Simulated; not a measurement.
# GeAsH₅ (singlet): one geometry, many settings

What do other methods and options give for GeAsH₅ (singlet) at this geometry, and how long do they take?

Method: the settings change from run to run; program: unnamed code, Gaussian basis.

8 further runs of the same task are left out: 2 that didn't finish, 6 set aside as unsound or not needed. Runs told in other sessions of the task aren't counted.

**1. What is computed**

The geometry is a PBE0/def2-TZVP stationary point (not a proven minimum). No spin-orbit coupling is included. The filled d shell of Ge, As may be among the frozen orbitals whatever the setting's name suggests.

7 atoms, charge 0, spin multiplicity 1.

Atoms are counted from 1 here; the program's logs count them from 0.

Bond lengths: Ge1–As2 2.427 Å, Ge1–H3 1.537 Å, Ge1–H4 1.537 Å, Ge1–H5 1.537 Å, As2–H6 1.523 Å, As2–H7 1.523 Å. Angles: As2–Ge1–H3 108.3°, As2–Ge1–H4 108.3°, As2–Ge1–H5 113.0°, H3–Ge1–H4 108.8°, H3–Ge1–H5 109.2°, H4–Ge1–H5 109.2°, Ge1–As2–H6 92.4°, Ge1–As2–H7 92.4°, H6–As2–H7 91.9°.

**2. MP2 on RHF/cc-pVDZ**

File in.yaml:

```yaml
crystal:
  periodic: [false, false, false]
  atoms:
    - {symbol: Ge, position_ang: [-0.018865, 0.000013, 1.213910]}
    - {symbol: As, position_ang: [0.045523, -0.000034, -1.211962]}
    - {symbol: H, position_ang: [0.727031, -1.247104, 1.716006]}
    - {symbol: H, position_ang: [0.715777, 1.253763, 1.716177]}
    - {symbol: H, position_ang: [-1.449276, -0.006411, 1.776671]}
    - {symbol: H, position_ang: [-1.009541, -1.094238, -1.302755]}
    - {symbol: H, position_ang: [-1.008269, 1.095597, -1.303058]}
basis:
  gaussian: {orbitals: cc-pVDZ}
magnetization: {spin_polarized: false}
correlation: {method: mp2, electrons: valence}
accuracy: high
scf: {lower_state_search: light}
output: {forces: true}
```

Started as:

```bash
$ dft run in.yaml --threads 1 --pin off --events-out ev --progress --plain --max-ram 2393MiB
```

Output:

```text
Functional definition: HF
  name "HF"
  cite "Fock, Z. Phys. 61, 126 (1930) doi:10.1007/BF01340294"
  parent pbe
  exchange = exact_x
  correlation = 0
1793 factors; integrals over basis functions are off by at most 4.6e-9 eV
mean field evaluation 1: about -117345.8487 eV, gradient 1.1e1 eV
mean field evaluation 2: about -117345.8621 eV, gradient 1.1e1 eV
mean field evaluation 4: about -117346.6142 eV, gradient 9.3e-1 eV
mean field evaluation 8: about -117346.6196 eV, gradient 2.2e-5 eV
mean field -117346.61961977 eV, -4312.4087306309 hartree, gradient 2.3e-8 eV, S^2 0.000000; 0 other end points of the search recorded, 0 dependent functions left out
18 core orbitals not correlated: weight in the atoms' cores, before any rotation towards them, 1.000 or more for the frozen orbitals, at most 0.000 for the correlated occupied ones
reference -117346.61961977 eV, -4312.4087306309 hartree; 17, 17 occupied and 44, 44 virtual orbitals, 1793 factors
second order -7.02200001 eV of doubles, -0.00000000 eV of singles
the calculation of the forces begins
Total energy: -117353.64161978 eV, -4312.6667843716 hartree
Atom 0 at    -0.018865     0.000013     1.213910 Å, force     0.008736     0.000693     0.119059 eV/Å
Atom 1 at     0.045523    -0.000034    -1.211962 Å, force    -0.197709     0.002588    -0.058397 eV/Å
Atom 2 at     0.727031    -1.247104     1.716006 Å, force    -0.035574     0.054321    -0.020120 eV/Å
Atom 3 at     0.715777     1.253763     1.716177 Å, force    -0.034689    -0.055316    -0.020943 eV/Å
Atom 4 at    -1.449276    -0.006411     1.776671 Å, force     0.066325     0.000407    -0.024720 eV/Å
Atom 5 at    -1.009541    -1.094238    -1.302755 Å, force     0.095778     0.047321     0.001996 eV/Å
Atom 6 at    -1.008269     1.095597    -1.303058 Å, force     0.097132    -0.050015     0.003124 eV/Å
Dipole moment:    -0.091386    -0.000017     0.047041 e Å
```

Run time: 13 s. Hardware: 1 thread of Arm Neoverse V1, shared host; peak memory 0.27 GiB.

**3. CISD/cc-pVDZ**

in.yaml, as its differences from that of step 2:

```diff
@@ -11,7 +11,4 @@
 basis:
-  gaussian: {orbitals: cc-pVDZ}
-magnetization: {spin_polarized: false}
-correlation: {method: mp2, electrons: valence}
-accuracy: high
+  gaussian: {orbitals: cc-pVDZ, point_charges: [{charge: -0.50, position_ang: [4.346, -0.640, -0.742]}]}
+correlation: {active_space: {ras: {orbitals: [7, 0, 44], electrons: 14, max_holes: 2, max_particles: 2}, fixed_orbitals: true}}
 scf: {lower_state_search: light}
-output: {forces: true}
```

Same command.

Output:

```text
Functional definition: HF
  name "HF"
  cite "Fock, Z. Phys. 61, 126 (1930) doi:10.1007/BF01340294"
  parent pbe
  exchange = exact_x
  correlation = 0
870 factors; integrals over basis functions are off by at most 1.1e-3 eV
mean field evaluation 1: about -117345.8673 eV, gradient 1.1e1 eV
mean field evaluation 2: about -117345.8711 eV, gradient 1.1e1 eV
mean field evaluation 4: about -117346.6136 eV, gradient 9.1e-1 eV
mean field evaluation 8: about -117346.6190 eV, gradient 1.8e-5 eV
mean field -117346.61896424 eV, -4312.4087065405 hartree, gradient 3.1e-6 eV, S^2 0.000000; 0 other end points of the search recorded, 0 dependent functions left out
reference -117346.61896424 eV, -4312.4087065405 hartree; 35, 35 occupied and 44, 44 virtual orbitals, 870 factors
state -117353.08280188 eV, -4312.6462481927 hartree
Total energy: -117353.08280188 eV, -4312.6462481927 hartree
```

It took 4.5 s on 1 thread of Arm Neoverse V1, shared host.

From the report: 135,213 determinants.

**4. BCCD on RHF/cc-pVDZ**

in.yaml, as its differences from that of step 3:

```diff
@@ -11,4 +11,5 @@
 basis:
-  gaussian: {orbitals: cc-pVDZ, point_charges: [{charge: -0.50, position_ang: [4.346, -0.640, -0.742]}]}
-correlation: {active_space: {ras: {orbitals: [7, 0, 44], electrons: 14, max_holes: 2, max_particles: 2}, fixed_orbitals: true}}
-scf: {lower_state_search: light}
+  gaussian: {orbitals: cc-pVDZ, fitting: {mean_field: def2-universal-jkfit}}
+magnetization: {spin_polarized: false}
+correlation: {method: bccd, electrons: outside_noble_gas}
+output: {forces: true}
```

Same command.

Output, cut to the lines that bear on the results:

```text
Functional definition: HF
  name "HF"
  cite "Fock, Z. Phys. 61, 126 (1930) doi:10.1007/BF01340294"
  parent pbe
[...]
622 factors; integrals over basis functions are off by at most 3.7e-1 eV
[...]
mean field -117346.61730723 eV, -4312.4086456468 hartree, gradient 1.9e-6 eV, S^2 0.000000; 0 other end points of the search recorded, 0 dependent functions left out
28 core orbitals not correlated: weight in the atoms' cores, before any rotation towards them, 0.999 or more for the frozen orbitals, at most 0.000 for the correlated occupied ones
reference -117346.61730723 eV, -4312.4086456468 hartree; 7, 7 occupied and 44, 44 virtual orbitals, 622 factors
second order -5.91165484 eV of doubles, -0.00000000 eV of singles
cycle   1  -6.83515389 eV  change   -9.2e-1 eV  update   7.3e-2
[...]
cycle   9  -7.15748006 eV  change    3.0e-6 eV  update   4.7e-6
[...]
Total energy: -117353.77478729 eV, -4312.6716781874 hartree
Atom 0 at    -0.018865     0.000013     1.213910 Å, force     0.010453     0.000686     0.177650 eV/Å
Atom 1 at     0.045523    -0.000034    -1.211962 Å, force     0.066461     0.002374    -0.300010 eV/Å
Atom 2 at     0.727031    -1.247104     1.716006 Å, force     0.055794    -0.099341     0.058468 eV/Å
Atom 3 at     0.715777     1.253763     1.716177 Å, force     0.055254     0.099155     0.057646 eV/Å
Atom 4 at    -1.449276    -0.006411     1.776671 Å, force    -0.107035    -0.000376     0.051040 eV/Å
Atom 5 at    -1.009541    -1.094238    -1.302755 Å, force    -0.041243    -0.096843    -0.022942 eV/Å
Atom 6 at    -1.008269     1.095597    -1.303058 Å, force    -0.039684     0.094346    -0.021853 eV/Å
Dipole moment:    -0.077429    -0.000029     0.038771 e Å
```

Wall time 3.6 s (1 thread of Arm Neoverse V1, shared host).

From the report: correlation -7.1575 eV; largest double amplitude 0.06.

**5. CCSD/cc-pVDZ**

in.yaml, as its differences from that of step 4:

```diff
@@ -11,5 +11,7 @@
 basis:
-  gaussian: {orbitals: cc-pVDZ, fitting: {mean_field: def2-universal-jkfit}}
-magnetization: {spin_polarized: false}
-correlation: {method: bccd, electrons: outside_noble_gas}
+  gaussian: {orbitals: cc-pVDZ, point_charges: [{charge: -1.00, position_ang: [3.794, 0.380, 0.214]}]}
+magnetization: {spin_polarized: true, initial_magnetization: 0}
+hamiltonian: {xc: {name: B3LYP}}
+correlation: {method: ccsd, electrons: outside_noble_gas}
+scf: {lower_state_search: off}
 output: {forces: true}
```

Same command.

Output, cut to the lines that bear on the results:

```text
Functional definition: B3LYP
  name "B3LYP"
  cite "Stephens, Devlin, Chabalowski & Frisch, J. Phys. Chem. 98, 11623 (1994) doi:10.1021/j100096a001"
  cite "Becke, Phys. Rev. A 38, 3098 (1988) doi:10.1103/PhysRevA.38.3098"
  cite "Lee, Yang & Parr, Phys. Rev. B 37, 785 (1988) doi:10.1103/PhysRevB.37.785"
  cite "Vosko, Wilk & Nusair, Can. J. Phys. 58, 1200 (1980) doi:10.1139/p80-159"
[...]
870 factors; integrals over basis functions are off by at most 1.1e-3 eV
[...]
mean field -117442.02997094 eV, -4315.9149963651 hartree, gradient 2.8e-6 eV, S^2 0.000000; 0 other end points of the search recorded, 0 dependent functions left out
28 core orbitals not correlated: weight in the atoms' cores, before any rotation towards them, 0.999 or more for the frozen orbitals, at most 0.000 for the correlated occupied ones
[...]
cycle   1  -7.22043707 eV  change   -7.7e-1 eV  update   6.5e-2
[...]
cycle  10  -7.51392053 eV  change    3.3e-7 eV  update   9.7e-7
[...]
Total energy: -117353.62696172 eV, -4312.6662456978 hartree
Atom 0 at    -0.018865     0.000013     1.213910 Å, force     0.759293     0.101715     0.044635 eV/Å
Atom 1 at     0.045523    -0.000034    -1.211962 Å, force     0.464625     0.004115    -0.239334 eV/Å
Atom 2 at     0.727031    -1.247104     1.716006 Å, force    -0.083706    -0.108603     0.065530 eV/Å
Atom 3 at     0.715777     1.253763     1.716177 Å, force    -0.092825     0.059289     0.054661 eV/Å
Atom 4 at    -1.449276    -0.006411     1.776671 Å, force    -0.308402    -0.025685     0.088150 eV/Å
Atom 5 at    -1.009541    -1.094238    -1.302755 Å, force    -0.287833    -0.154793    -0.029049 eV/Å
Atom 6 at    -1.008269     1.095597    -1.303058 Å, force    -0.251656     0.139963    -0.027671 eV/Å
Dipole moment:     0.296421     0.040757     0.067382 e Å
Checks for a lower state left out: starts, cluster_reference, orbital_swaps, neighbouring_geometries, increment
```

Wall time 20 s (1 thread of Arm Neoverse V1, shared host); peak memory 0.31 GiB.

From the report: ⟨S²⟩ of the determinant 0.000 (pure singlet: 0.00); correlation -7.5139 eV; T1 0.017; largest double amplitude 0.05. The orbitals are Kohn-Sham ones, so correlation energy and T1 don't compare with those on Hartree-Fock orbitals.

**6. All runs side by side**

Where basis and cores are those of an earlier RCCSDT(Q)/cc-pVDZ run (-117354.0050 eV), and the records show the same count of frozen orbitals and kind of state, the miss against it is given; a blank cell means that this couldn't be shown.

| level | correlated | functions | energy (eV) | from RCCSDT(Q) (meV) | time |
| --- | --- | --- | --- | --- | --- |
| MP2 on RHF/cc-pVDZ | valence | 79 | -117353.6416 |  | 13 s |
| CISD/cc-pVDZ (beside a point charge) | outside noble gas | 79 | -117353.0828 |  | 4.5 s |
| BCCD on RHF/cc-pVDZ | outside noble gas | 79 | -117353.7748 | 230.2 | 3.6 s |
| CCSD/cc-pVDZ (beside a point charge, on B3LYP orbitals) | outside noble gas | 79 | -117353.6270 |  | 20 s |

**7. Outcome**

| quantity | value |
| --- | --- |
| runs | 4 |
| quickest | BCCD on RHF/cc-pVDZ, 3.6 s |
| slowest | CCSD/cc-pVDZ (beside a point charge, on B3LYP orbitals), 20 s |

In words: Total energies in different bases, with other cores or another treatment of relativity can't be set against each other. «valence» and «outside noble gas» are the program's key words; the logs give how many orbitals each freezes, and for Ga to Kr the 3d shell needn't follow the word's plain sense. CCSD/cc-pVDZ (beside a point charge, on B3LYP orbitals) took 5 times as long as BCCD on RHF/cc-pVDZ; the jobs differ in more than the method.
